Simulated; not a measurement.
# Cu: a listed cell, distorted in several ways, part 2 of 2

A set of self-consistent runs on Cu under further strains and shifts, swapped elements, distortions that keep the symmetry, other functionals, to map its energy surface near the listed cell.

DFT PBE, scalar-relativistic, plane waves, PAW. The steps go on from the part before.

## (6) One element swapped, cell strained: Cu → Co

Contents of input.yaml:

```yaml
crystal:
  lattice:
    - [2.4627032695, 0.0, 0.0]
    - [-1.2313516348, 2.1327635933, 0.0]
    - [0.0, 0.0, 7.7985322972]
  atoms:
    - { symbol: Co, position: [0.0, 0.0, 0.0], spin: 1.72 }
    - { symbol: Co, position: [0.33333333, 0.66666667, 0.25], spin: 1.75 }
    - { symbol: Co, position: [0.0, 0.0, 0.5], spin: 1.72 }
    - { symbol: Co, position: [0.66666667, 0.33333333, 0.75], spin: 1.75 }
basis:
  ecutwfc: 420
kpoints:
  mp_grid: { grid: [21, 21, 6] }
hamiltonian:
  xc: pbe
scf:
  occupations: { method: gaussian, width: 0.1 }
output:
  forces: true
  stress: true
  eigenvalues: true
  populations: true
magnetization:
  spin_polarized: true
```

Started as:

```sh
> dft run input.yaml --threads 1 --pin off --max-ram 1331MiB --backend cpu --events-out ev --progress --plain --runs-dir out
```

Output:

```text
Warning: RAYON_NUM_THREADS=1 ignored (pool sized by the plan → 1); use --threads N
Engine: dft, x86_64-unknown-linux-gnu
Pseudopotentials: kind: paw
Pseudopotential: Co, paw, valence charge 17, recommended cutoff 420 eV (normal), Co.paw
Functional definition: PBE
  parameter kappa = 0.804
  parameter beta = 0.06672455060314922
  exchange = pbe_x(kappa = kappa, mu = beta*pi^2/3)
  correlation = pbe_c(beta = beta)
Crystal: 4 atoms, lattice volume = 40.961 Å³
Basis set: ecut = 420 eV, 777 PW (Γ), exchange–correlation on 36×36×108 points (8 copies of the dense FFT grid, shifted against one another)
Bands: 45, of which v1, the nominal top of the filled ones, is band 34 counted from 1 (33 counted from 0)
Symmetry: 24 space group operations
Space group: P63/mmc (ITA 194), of the structure as read, at distance tolerance 3.4e-5 Å
Magnetic group: BNS 194.263 (UNI 1493), of the structure as read, at distance tolerance 3.4e-5 Å
k-points: 192 of 2646
Non-local potential: Co, projectors of the file, l = 0: 3, l = 1: 2, l = 2: 3, l = 3: 1
PAW form: soft (Blöchl's): semilocal exchange-correlation on the pseudo side does not see the compensation charge
PAW one-centre angular grid: Co, 590 points (default); XC on 64 Gauss nodes
Initial density: superposition of atomic densities (chi_scale 0.1, normalization cell)
Starting moments: Σ|m| = 6.94 μB on 4 of 4 sites
Initial wavefunctions: pseudopotential atomic-orbital guess
Functional: x = pbe(κ = 0.804, μ = 0.2195149727645171), c = pbe(β = 0.06672455060314922)
SCF iter   1: F=—  HF=-20502.946182 eV  |F-HF|=—  |Δ(HF+E_count)|=         —  Δρ=1.07e-1 (↑4.16e-2 ↓1.07e-1)  dr2=5.17e0  dr2_m=4.25e-1  M=6.596 μB ∫|m|=6.826 μB  β_m=0.30  ethr=3.10e-3  ⟨swp⟩=5.7  Hψ=56047  notcnv=0  defer=190
Mixer restart at iter 1: flushing history
preconditioner: auto → Kerker (q_TF=auto, 2.969 Å⁻¹)  [metal: Δε(μ)=0.001 eV  Ē_g=8.830 eV  σ=0.100 eV  W_gap=0.01  n_scr=12 (ndim 8)  ℏωp=34.8 eV  f_vac=0.000  D(μ)=3.42/eV (n_scr^D=50)]
spin=Collinear: Kerker preconditioning applied to the charge; magnetization (m = ρ↑ − ρ↓) channel mixes plain (no charge-response kernel on spin).
SCF iter   2: F=—  HF=-20501.385593 eV  |F-HF|=—  |Δ(HF+E_count)|=    1.56e0  Δρ=5.00e-2 (↑2.15e-2 ↓5.00e-2)  dr2=3.74e-1  dr2_m=4.43e-1  M=6.735 μB ∫|m|=7.045 μB  β_m=0.37  ethr=3.10e-3  ⟨swp⟩=2.3  Hψ=28749  notcnv=0  defer=1411
SCF iter   3: F=—  HF=-20502.859456 eV  |F-HF|=—  |Δ(HF+E_count)|=    1.47e0  Δρ=2.55e-2 (↑2.55e-2 ↓1.38e-2)  dr2=3.31e-2  dr2_m=1.30e-1  M=6.639 μB ∫|m|=7.048 μB  β_m=0.57  ethr=5.50e-4  ⟨swp⟩=2.1  Hψ=22556  notcnv=0  defer=1414
SCF iter   4: F=—  HF=-20504.150848 eV  |F-HF|=—  |Δ(HF+E_count)|=    1.29e0  Δρ=1.83e-2 (↑1.83e-2 ↓8.99e-3)  dr2=1.59e-1  dr2_m=1.00e-2  M=6.483 μB ∫|m|=6.986 μB  β_m=0.79  ethr=4.86e-5  ⟨swp⟩=2.0  Hψ=33316  notcnv=0  defer=1415
SCF iter   5: F=—  HF=-20504.453939 eV  |F-HF|=—  |Δ(HF+E_count)|=   3.03e-1  Δρ=5.36e-3 (↑5.36e-3 ↓2.76e-3)  dr2=1.73e-2  dr2_m=1.18e-3  M=6.372 μB ∫|m|=6.922 μB  β_m=0.85  ethr=4.86e-5  ⟨swp⟩=2.0  Hψ=33631  notcnv=0  defer=1413
SCF iter   6: F=—  HF=-20504.464811 eV  |F-HF|=—  |Δ(HF+E_count)|=   1.09e-2  Δρ=2.72e-3 (↑2.72e-3 ↓2.58e-3)  dr2=6.44e-3  dr2_m=1.66e-4  M=6.350 μB ∫|m|=6.914 μB  β_m=0.71  ethr=2.54e-5  ⟨swp⟩=2.0  Hψ=28282  notcnv=0  defer=1435
SCF iter   7: F=—  HF=-20504.464064 eV  |F-HF|=—  |Δ(HF+E_count)|=   7.48e-4  Δρ=7.37e-4 (↑7.37e-4 ↓4.39e-4)  dr2=2.28e-4  dr2_m=1.31e-5  M=6.340 μB ∫|m|=6.914 μB  β_m=0.82  ethr=9.48e-6  ⟨swp⟩=2.0  Hψ=25357  notcnv=0  defer=1411
SCF iter   8: F=—  HF=-20504.464463 eV  |F-HF|=—  |Δ(HF+E_count)|=   4.00e-4  Δρ=1.24e-4 (↑1.22e-4 ↓1.24e-4)  dr2=1.15e-5  dr2_m=8.57e-7  M=6.344 μB ∫|m|=6.917 μB  β_m=0.91  ethr=3.35e-7  ⟨swp⟩=2.0  Hψ=24749  notcnv=0  defer=1411
SCF iter   9: F=—  HF=-20504.464475 eV  |F-HF|=—  |Δ(HF+E_count)|=   1.16e-5  Δρ=1.16e-4 (↑5.52e-5 ↓1.16e-4)  dr2=9.10e-6  dr2_m=4.72e-7  M=6.345 μB ∫|m|=6.917 μB  β_m=0.95  ethr=1.69e-8  ⟨swp⟩=2.2  Hψ=28221  notcnv=0  defer=1411
SCF iter  10: F=—  HF=-20504.464476 eV  |F-HF|=—  |Δ(HF+E_count)|=   1.47e-6  Δρ=4.09e-5 (↑3.07e-5 ↓4.09e-5)  dr2=8.69e-7  dr2_m=9.16e-8  M=6.345 μB ∫|m|=6.918 μB  β_m=0.90  ethr=1.34e-8  ⟨swp⟩=2.0  Hψ=21197  notcnv=0  defer=1411
SCF iter  11: F=—  HF=-20504.464476 eV  |F-HF|=—  |Δ(HF+E_count)|=   1.74e-8  Δρ=3.28e-5 (↑1.01e-5 ↓3.28e-5)  dr2=4.70e-7  dr2_m=5.70e-8  M=6.345 μB ∫|m|=6.918 μB  β_m=0.95  ethr=1.28e-9  ⟨swp⟩=2.1  Hψ=24808  notcnv=0  defer=1411
SCF iter  12: F=—  HF=-20504.464476 eV  |F-HF|=—  |Δ(HF+E_count)|=   3.55e-8  Δρ=1.40e-5 (↑1.09e-5 ↓1.40e-5)  dr2=1.55e-7  dr2_m=2.57e-9  M=6.345 μB ∫|m|=6.918 μB  β_m=0.87  ethr=6.91e-10  ⟨swp⟩=2.0  Hψ=23475  notcnv=0  defer=1411
SCF iter  13: F=—  HF=-20504.464476 eV  |F-HF|=—  |Δ(HF+E_count)|=   7.63e-9  Δρ=5.51e-6 (↑2.62e-6 ↓5.51e-6)  dr2=1.26e-8  dr2_m=1.31e-9  M=6.345 μB ∫|m|=6.918 μB  β_m=0.94  ethr=2.28e-10  ⟨swp⟩=2.0  Hψ=23882  notcnv=0  defer=1411
SCF iter  14: F=-20504.464476 eV  HF=-20504.464476 eV  |F-HF|=5.13e-9  |Δ(HF+E_count)|=   3.25e-9  Δρ=3.32e-6 (↑8.25e-7 ↓3.32e-6)  dr2=5.92e-9  dr2_m=6.09e-10  M=6.345 μB ∫|m|=6.918 μB  ethr=1.85e-11  ⟨swp⟩=6.8  Hψ=66034  notcnv=0
SCF 1 converged in 14 iterations: F = -20504.464476 eV  dr2 = 5.92e-9
SCF converged after 14 iterations
Magnetization: 6.3449 μB (37.1725 up, 30.8275 down)
Absolute magnetization: 6.9204 μB (∫|ρ↑−ρ↓|, with the PAW one-centre terms)
Spin contamination: 0.0960 ħ² per cell (⟨S²⟩ above its minimum at these occupations)
Per-site moments (μB) at R_I (Å): [(1.6434169550329614, 0.995374117816637), (1.6626026571833417, 0.995374117816637), (1.6434169550329623, 0.9953741178166369), (1.6626026571833412, 0.9953741178166369)]
Free energy (F): -20504.464476 eV
Harris-Foulkes:  -20504.464476 eV  (|F-HF|=5.13e-9)
Internal energy: -20504.446656 eV  (E = F + TS)
E sigma→0 (E₀):  -20504.455566 eV
Entropy (-TS):   -0.017820 eV (-4.455 meV/atom)
Fermi energy:    20.090546 eV
--- Per-component energies (eV) ---
  E_band       = -890.591405
  E_kinetic    = 1822.281096
  E_local      = -10999.918800  (includes V_loc(G=0)·N_el)
  E_nonlocal   = 1816.085469
  E_hartree    = 4625.663707
  E_xc         = -638.810582
  E_vxc        = -824.556403  (∫ρ·V_xc dr)
  E_paw        = -6061.396293  (= ΣΔE_a)
  E_vpaw       = -1955.809177  (= ΣTr[D̂ρ^β])
  E_aug_tail   = 0.000382  (compensation charges beyond the density's cutoff)
  E_ewald      = -11068.351634
  E_smearing   = -0.017820  (= −TS)
  E_closure    = -0.000000  (closes the sum)
  Σ components = -20504.464476   (vs F -20504.464476, Δ=0.00e0)
--- Forces (eV/Å), atoms counted from 1 ---
  atom   1  Co    -0.00000000     0.00000000     0.00000000
  atom   2  Co    -0.00000000    -0.00000000     0.00000000
  atom   3  Co    -0.00000000     0.00000000     0.00000000
  atom   4  Co     0.00000000     0.00000000     0.00000000
  max |Σ_I F_I| component: 4.63e-18 eV/Å
--- Stress (GPa, compression-positive) ---
       12.185324       0.000000       0.000000
        0.000000      12.185324       0.000000
        0.000000       0.000000      21.132582
  P = ⅓ Tr σ = 15.1677 GPa (151.677 kbar)
--- Band table (eV; the first three rows and the last of 384) ---
  k-point 0 ↑: bands = ["-76.0759", "-76.0488", "-76.0167", "-75.9894", "-39.5188", "-39.3380", "-39.2710", "-39.1709", "-39.1709", "-39.1436", "-39.1436", "-39.1318", "-39.1318", "-39.1044", "-39.1044", "-39.0862", "10.6550", "13.0414", "13.0668", "14.5909", "17.0276", "17.0582", "17.1471", "17.1471", "17.1712", "17.1712", "17.4534", "17.5194", "17.5194", "17.5942", "17.5942", "18.2085", "18.2085", "18.5714", "18.5714", "18.9771", "18.9771", "19.4372", "19.4372", "20.0634", "27.1857", "36.1275", "36.1426", "41.7340", "42.4312"]
  k-point 1 ↑: bands = ["-76.0746", "-76.0518", "-76.0136", "-75.9907", "-39.5118", "-39.3690", "-39.2397", "-39.1698", "-39.1698", "-39.1480", "-39.1480", "-39.1274", "-39.1274", "-39.1055", "-39.1055", "-39.0936", "10.7309", "12.4098", "13.6665", "14.5811", "17.0585", "17.1635", "17.1635", "17.1810", "17.1906", "17.1906", "17.4294", "17.4865", "17.4865", "17.5597", "17.5597", "18.2457", "18.2457", "18.5577", "18.5577", "19.0121", "19.0121", "19.4103", "19.4103", "19.7563", "27.6306", "34.0949", "38.2191", "41.7800", "42.3891"]
  k-point 2 ↑: bands = ["-76.0710", "-76.0584", "-76.0071", "-75.9944", "-39.4911", "-39.4160", "-39.1921", "-39.1666", "-39.1666", "-39.1551", "-39.1551", "-39.1203", "-39.1203", "-39.1150", "-39.1087", "-39.1087", "10.9562", "11.8168", "14.1388", "14.5375", "17.1499", "17.2089", "17.2089", "17.2406", "17.2406", "17.3615", "17.4164", "17.4164", "17.4765", "17.4765", "17.5651", "18.3329", "18.3329", "18.5106", "18.5106", "19.0330", "19.1053", "19.1053", "19.3345", "19.3345", "28.7795", "32.1454", "40.2771", "41.9076", "42.2646"]
  k-point 191 ↓: bands = ["-73.9624", "-73.9624", "-73.9554", "-73.9554", "-37.4476", "-37.4476", "-37.4203", "-37.4203", "-37.3578", "-37.3578", "-37.3426", "-37.3426", "-37.2197", "-37.2197", "-37.2119", "-37.2119", "16.8890", "16.8890", "17.0241", "17.0241", "17.0275", "17.0275", "17.1304", "17.1304", "18.2574", "18.2574", "18.3489", "18.3489", "19.8271", "19.8271", "20.4163", "20.4163", "21.1276", "21.1276", "21.2474", "21.2474", "25.8177", "25.8177", "26.3912", "26.3912", "27.0807", "27.0807", "30.1003", "30.1003", "32.0181"]
--- Löwdin populations: 4 sites ---
  site symbol       q [e]    m [muB]
     0     Co     16.7848     1.6374
     1     Co     16.7814     1.6526
     2     Co     16.7848     1.6374
     3     Co     16.7814     1.6526
  spilling = 0.012758 (of n_electrons = 68.000000)
```

It took 2.2 min on 1 thread of an x86-64 CPU, shared host; peak memory 0.78 GiB.

By site:

```
atom  moment in the atom's sphere (μB)  Löwdin electrons
 Co1                              1.64             16.78
 Co2                              1.66             16.78
 Co3                              1.64             16.78
 Co4                              1.66             16.78
```

The Löwdin counts miss 0.87 of the 68 electrons, which the atomic orbitals do not span, so they are no charges.

## (7) Results

What follows sums up all 2 parts.

```
step                                             case  energy (meV/atom)  pressure (GPa)  largest force (eV/Å)  gap on the mesh (eV)
   2             a distortion that keeps the symmetry               +0.0            11.4                  0.00                  0.00
   3  another functional, on a distorted cell: r2SCAN                n/a            -4.9                  0.00                  0.00
   4                   a distortion of lower symmetry             +732.0            44.1                  6.99                  0.00
   6      one element swapped, cell strained: Cu → Co                n/a            15.2                  0.00                  0.00
```

Energies are counted from step 2, with the smearing taken to zero. Other atoms or functionals have another zero of energy (n/a). A gap of 0.00 means none on the mesh at this level.

What this shows: Among the distorted cells of the listed formula and level the largest force, 6.99 eV/Å, comes in step 4, shared by 4 atoms. The distorted cells of the listed formula and level show no gap on the mesh.
